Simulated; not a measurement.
# C2H6FInO: a spread of methods and bases

Aim: run C2H6FInO under a spread of inputs, and see what each costs and gives.

Method: the settings change from run to run; program: unnamed code, Gaussian basis.

## 1. The relaxed structure

An earlier PBE0-D4 in a triple-zeta def2 set relaxation fixed the geometry. In takes a core potential in def2 sets; no spin-orbit term is included.

11 atoms, charge 0, spin multiplicity 1.

Atoms are counted from 1 here; the program's logs count them from 0.

Bond lengths: C1–O2 1.408 Å, C1–H6 1.096 Å, C1–H7 1.097 Å, C1–H8 1.097 Å, O2–In3 1.966 Å, In3–C4 2.116 Å, In3–F5 1.965 Å, C4–H9 1.089 Å, C4–H10 1.088 Å, C4–H11 1.089 Å. Angles: O2–C1–H6 113.4°, O2–C1–H7 109.7°, O2–C1–H8 109.7°, H6–C1–H7 108.0°, H6–C1–H8 108.0°, H7–C1–H8 107.8°, C1–O2–In3 122.6°, O2–In3–C4 132.7°, O2–In3–F5 106.1°, C4–In3–F5 121.2°, In3–C4–H9 109.5°, In3–C4–H10 108.8°, In3–C4–H11 109.3°, H9–C4–H10 110.1°, H9–C4–H11 109.2°, H10–C4–H11 109.9°.

## 2. B97M-V/def2-TZVP

Options: the search for lower states set to full.

Contents of in.yaml:

```yaml
crystal:
  periodic: [false, false, false]
  atoms:
    - {symbol: C, position_ang: [-1.385525, 1.968762, -0.173887]}
    - {symbol: O, position_ang: [-1.132481, 0.689187, 0.357498]}
    - {symbol: In, position_ang: [0.467476, -0.353584, -0.108241]}
    - {symbol: C, position_ang: [1.156815, -2.265150, 0.482855]}
    - {symbol: F, position_ang: [1.492313, 0.752351, -1.367873]}
    - {symbol: H, position_ang: [-0.607487, 2.315764, -0.863126]}
    - {symbol: H, position_ang: [-1.466355, 2.698198, 0.640869]}
    - {symbol: H, position_ang: [-2.339338, 1.962650, -0.714843]}
    - {symbol: H, position_ang: [1.201128, -2.315697, 1.569988]}
    - {symbol: H, position_ang: [2.146282, -2.427270, 0.059517]}
    - {symbol: H, position_ang: [0.467183, -3.025202, 0.117243]}
basis:
  gaussian: {orbitals: def2-TZVP}
hamiltonian: {xc: {name: B97M-V}}
scf: {lower_state_search: full}
```

The run is started by

```
> dft run in.yaml --threads 4 --pin off --events-out ev --progress --plain --max-ram 10444MiB
```

The log of the run (excerpt; [...] marks lines left out):

```text
Functional definition: B97M-V
  name "B97M-V"
  cite "Mardirossian & Head-Gordon, J. Chem. Phys. 142, 074111 (2015) doi:10.1063/1.4907719"
  cite "Becke, J. Chem. Phys. 107, 8554 (1997) doi:10.1063/1.475007"
  cite "Vydrov & Van Voorhis, J. Chem. Phys. 133, 244103 (2010) doi:10.1063/1.3521275"
  # Of w^i u^j: cxij and so on, Table III.
[...]
  gx(w, u) = cx00 + cx01*u + cx02*u^2 + (cx10 + cx11*u)*w
  gss(w, u) = css00 + css02*u^2 + css10*w + (css32*w^3 + css42*w^4)*u^2
  gos(w, u) = cos00 + cos01*u + cos03*u^3 + cos10*w + cos32*w^3*u^2
[...]
      + integral(e_c_pw_mod_opposite_spin*gos(b97_w_opposite, b97_u_opposite)) + vv10(b, c)
1319 factors; their error is unknown
[...]
mean field -12112.01073779 eV, -445.1081847981 hartree, gradient 2.1e-5 eV, S^2 0.000000; 0 other end points of the search recorded, 0 dependent functions left out
reference -12112.01083481 eV, -445.1081883634 hartree; 28, 28 occupied and 182, 182 virtual orbitals, 1319 factors
Total energy: -12112.01083481 eV, -445.1081883634 hartree
```

It took 12 s on 4 threads of Arm Neoverse V2, shared host.

## 3. B97/x2c-TZVPPall

Set apart from the defaults: a grid of angular degree 23, the search for lower states set to full.

Changes to in.yaml since step 2:

```diff
@@ -15,4 +15,4 @@
 basis:
-  gaussian: {orbitals: def2-TZVP}
-hamiltonian: {xc: {name: B97M-V}}
+  gaussian: {orbitals: x2c-TZVPPall, final_grid: {core_spheres: 8, valence_spheres: 7, degree: 23}}
+hamiltonian: {xc: {name: B97}}
 scf: {lower_state_search: full}
```

The command is unchanged.

The log of the run (excerpt; [...] marks lines left out):

```text
Functional definition: B97
  name "B97"
  cite "Becke, J. Chem. Phys. 107, 8554 (1997) doi:10.1063/1.475007"
[...]
      + integral(e_c_pw_opposite_spin*poly(b97_u_opposite, cos0, cos1, cos2))
1676 factors; their error is unknown
[...]
mean field -166970.34977318 eV, -6136.0471775964 hartree, gradient 5.6e-5 eV, S^2 0.000000; 0 other end points of the search recorded, 0 dependent functions left out
reference -166970.34979931 eV, -6136.0471785565 hartree; 42, 42 occupied and 226, 226 virtual orbitals, 1676 factors
Total energy: -166970.34979931 eV, -6136.0471785565 hartree
Relativity: scalar
```

It took 4.9 s on 4 threads of Arm Neoverse V2, shared host; peak memory 0.78 GiB.

## 4. BLYP/def2-SVPD

Set apart from the defaults: unrestricted orbitals, atoms shaken by 0.03 Å, a point charge of 0.50 e beside it, D3(BJ) dispersion.

Contents of in.yaml:

```yaml
crystal:
  periodic: [false, false, false]
  atoms:
    - {symbol: C, position_ang: [-1.385537, 1.962860, -0.172021]}
    - {symbol: O, position_ang: [-1.072636, 0.697957, 0.348397]}
    - {symbol: In, position_ang: [0.418220, -0.340686, -0.122263]}
    - {symbol: C, position_ang: [1.132029, -2.253498, 0.497172]}
    - {symbol: F, position_ang: [1.485647, 0.740555, -1.331705]}
    - {symbol: H, position_ang: [-0.637215, 2.271639, -0.853278]}
    - {symbol: H, position_ang: [-1.517129, 2.677657, 0.655671]}
    - {symbol: H, position_ang: [-2.345601, 1.964974, -0.676067]}
    - {symbol: H, position_ang: [1.234387, -2.294744, 1.615184]}
    - {symbol: H, position_ang: [2.119427, -2.475453, 0.069872]}
    - {symbol: H, position_ang: [0.480307, -3.044917, 0.085293]}
basis:
  gaussian: {orbitals: def2-SVPD, point_charges: [{charge: 0.50, position_ang: [5.104, -0.709, 0.504]}]}
magnetization: {spin_polarized: true, initial_magnetization: 0}
hamiltonian: {xc: {name: BLYP}, dispersion: d3bj}
output: {forces: true}
```

Launched as before.

The log of the run (excerpt; [...] marks lines left out):

```text
Functional definition: BLYP
  name "BLYP"
  cite "Becke, Phys. Rev. A 38, 3098 (1988) doi:10.1103/PhysRevA.38.3098"
  cite "Lee, Yang & Parr, Phys. Rev. B 37, 785 (1988) doi:10.1103/PhysRevB.37.785"
[...]
1445 factors; their error is unknown
[...]
mean field -12102.18535992 eV, -444.7471088213 hartree, gradient 2.2e-5 eV, S^2 0.000000; 0 other end points of the search recorded, 0 dependent functions left out
[...]
reference -12102.18578355 eV, -444.7471243891 hartree; 28, 28 occupied and 138, 138 virtual orbitals, 1445 factors
Total energy: -12102.57944763 eV, -444.7615912775 hartree
Atom 0 at    -1.385537     1.962860    -0.172021 Å, force    -0.760018     0.238569     0.935161 eV/Å
Atom 1 at    -1.072636     0.697957     0.348397 Å, force    -2.633244     0.747652     1.285587 eV/Å
Atom 2 at     0.418220    -0.340686    -0.122263 Å, force     1.363765    -2.644256     0.343327 eV/Å
Atom 3 at     1.132029    -2.253498     0.497172 Å, force     0.402003    -0.480266     0.468970 eV/Å
Atom 4 at     1.485647     0.740555    -1.331705 Å, force     1.238266     1.023246    -1.190473 eV/Å
Atom 5 at    -0.637215     2.271639    -0.853278 Å, force     1.145933     0.933439    -1.082966 eV/Å
Atom 6 at    -1.517129     2.677657     0.655671 Å, force     0.294472     0.284328     0.214818 eV/Å
Atom 7 at    -2.345601     1.964974    -0.676067 Å, force    -0.751883    -0.286546    -0.545796 eV/Å
Atom 8 at     1.234387    -2.294744     1.615184 Å, force    -0.354390    -0.110613    -0.578478 eV/Å
Atom 9 at     2.119427    -2.475453     0.069872 Å, force     0.305945     0.219187    -0.154844 eV/Å
Atom 10 at     0.480307    -3.044917     0.085293 Å, force    -0.246255     0.033796     0.355082 eV/Å
Dipole moment:    -0.291014    -0.435883     0.250674 e Å
```

Wall time 4.1 s (4 threads of Arm Neoverse V2, shared host).

Largest force 3.024 eV/Å, dipole 2.79 D, ⟨S²⟩ 0.000.

## 5. r2SCAN50/def2-SVPD

This run has multiplicity 3.

Contents of in.yaml:

```yaml
crystal:
  periodic: [false, false, false]
  atoms:
    - {symbol: C, position_ang: [-1.385525, 1.968762, -0.173887]}
    - {symbol: O, position_ang: [-1.132481, 0.689187, 0.357498]}
    - {symbol: In, position_ang: [0.467476, -0.353584, -0.108241]}
    - {symbol: C, position_ang: [1.156815, -2.265150, 0.482855]}
    - {symbol: F, position_ang: [1.492313, 0.752351, -1.367873]}
    - {symbol: H, position_ang: [-0.607487, 2.315764, -0.863126]}
    - {symbol: H, position_ang: [-1.466355, 2.698198, 0.640869]}
    - {symbol: H, position_ang: [-2.339338, 1.962650, -0.714843]}
    - {symbol: H, position_ang: [1.201128, -2.315697, 1.569988]}
    - {symbol: H, position_ang: [2.146282, -2.427270, 0.059517]}
    - {symbol: H, position_ang: [0.467183, -3.025202, 0.117243]}
basis:
  gaussian: {orbitals: def2-SVPD}
magnetization: {spin_polarized: true, initial_magnetization: 2}
hamiltonian: {xc: {name: r2SCAN50}}
output: {forces: true}
```

Same command.

The log of the run (excerpt; [...] marks lines left out):

```text
Functional definition: r2SCAN50
  name "r2SCAN50"
  cite "Bursch, Neugebauer, Ehlert & Grimme, J. Chem. Phys. 156, 134105 (2022) doi:10.1063/5.0086040"
  cite "Furness, Kaplan, Ning, Perdew & Sun, J. Phys. Chem. Lett. 11, 8208 (2020) doi:10.1021/acs.jpclett.0c02405"
  cite "Furness, Kaplan, Ning, Perdew & Sun, J. Phys. Chem. Lett. 11, 9248 (2020) doi:10.1021/acs.jpclett.0c03077"
  parent r2scan
[...]
1748 factors; integrals over basis functions are off by at most 1.2e-3 eV
[...]
mean field -12095.51180496 eV, -444.5018601998 hartree, gradient 1.4e-6 eV, S^2 2.014911; 4 other end points of the search recorded, 0 dependent functions left out
[...]
reference -12095.51182882 eV, -444.5018610767 hartree; 29, 27 occupied and 137, 139 virtual orbitals, 1748 factors
Total energy: -12095.51182882 eV, -444.5018610767 hartree
[...]
Atom 1 at    -1.132481     0.689187     0.357498 Å, force    -5.103090     4.423419     0.889669 eV/Å
Atom 2 at     0.467476    -0.353584    -0.108241 Å, force     3.883730    -2.754775    -1.011699 eV/Å
Atom 3 at     1.156815    -2.265150     0.482855 Å, force     0.504966    -1.043317     0.247664 eV/Å
Atom 4 at     1.492313     0.752351    -1.367873 Å, force     0.404952     0.581888    -0.576301 eV/Å
Atom 5 at    -0.607487     2.315764    -0.863126 Å, force     0.098810    -0.407858     0.156758 eV/Å
Atom 6 at    -1.466355     2.698198     0.640869 Å, force    -0.207143    -0.348284     0.178000 eV/Å
Atom 7 at    -2.339338     1.962650    -0.714843 Å, force    -0.098424    -0.257161     0.346379 eV/Å
Atom 8 at     1.201128    -2.315697     1.569988 Å, force     0.018366    -0.038541     0.075669 eV/Å
Atom 9 at     2.146282    -2.427270     0.059517 Å, force     0.108983    -0.099173    -0.003434 eV/Å
Atom 10 at     0.467183    -3.025202     0.117243 Å, force    -0.034307    -0.089492    -0.014662 eV/Å
Dipole moment:    -0.906595     0.417015     0.358129 e Å
```

Wall time 49 s (4 threads of Arm Neoverse V2, shared host); peak memory 0.85 GiB.

Largest force 6.812 eV/Å, dipole 5.09 D, ⟨S²⟩ 2.015.

## 6. revPBE/def2-TZVP

Set apart from the defaults: multiplicity 3, density fitting with def2-universal-jkfit.

Changes to in.yaml since step 5:

```diff
@@ -15,5 +15,5 @@
 basis:
-  gaussian: {orbitals: def2-SVPD}
+  gaussian: {orbitals: def2-TZVP, fitting: {mean_field: def2-universal-jkfit}}
 magnetization: {spin_polarized: true, initial_magnetization: 2}
-hamiltonian: {xc: {name: r2SCAN50}}
+hamiltonian: {xc: {name: revPBE}}
 output: {forces: true}
```

Launched as before.

The log of the run (excerpt; [...] marks lines left out):

```text
Functional definition: revPBE
  name "revPBE"
  cite "Zhang & Yang, Phys. Rev. Lett. 80, 890 (1998) doi:10.1103/PhysRevLett.80.890"
  cite "Perdew, Burke & Ernzerhof, Phys. Rev. Lett. 77, 3865 (1996) doi:10.1103/PhysRevLett.77.3865"
[...]
630 factors; integrals over basis functions are off by at most 1.6e0 eV
[...]
mean field -12108.20074010 eV, -444.9681699653 hartree, gradient 2.5e-6 eV, S^2 2.003871; 10 other end points of the search recorded, 0 dependent functions left out
[...]
reference -12108.20081739 eV, -444.9681728059 hartree; 29, 27 occupied and 181, 183 virtual orbitals, 630 factors
Total energy: -12108.20081739 eV, -444.9681728059 hartree
Atom 0 at    -1.385525     1.968762    -0.173887 Å, force    -0.211335    -0.545413    -0.951232 eV/Å
Atom 1 at    -1.132481     0.689187     0.357498 Å, force    -3.552419     2.641964     1.573282 eV/Å
Atom 2 at     0.467476    -0.353584    -0.108241 Å, force     1.839960    -0.869849    -0.716363 eV/Å
Atom 3 at     1.156815    -2.265150     0.482855 Å, force     0.855062    -2.574943     0.639096 eV/Å
Atom 4 at     1.492313     0.752351    -1.367873 Å, force     1.157762     0.898162    -1.154913 eV/Å
Atom 5 at    -0.607487     2.315764    -0.863126 Å, force     0.377090     0.069189     0.031908 eV/Å
Atom 6 at    -1.466355     2.698198     0.640869 Å, force    -0.065767     0.136901     0.515780 eV/Å
Atom 7 at    -2.339338     1.962650    -0.714843 Å, force    -0.393236     0.121705     0.066547 eV/Å
Atom 8 at     1.201128    -2.315697     1.569988 Å, force    -0.067008     0.215753     0.451057 eV/Å
Atom 9 at     2.146282    -2.427270     0.059517 Å, force     0.385393     0.083998    -0.253162 eV/Å
Atom 10 at     0.467183    -3.025202     0.117243 Å, force    -0.325504    -0.177467    -0.202000 eV/Å
Dipole moment:    -0.441532     0.076081     0.324850 e Å
```

Run time: 19 s. Hardware: 4 threads of Arm Neoverse V2, shared host.

Largest force 4.698 eV/Å, dipole 2.66 D, ⟨S²⟩ 2.004.

(Part 1 of 2 ends here.)
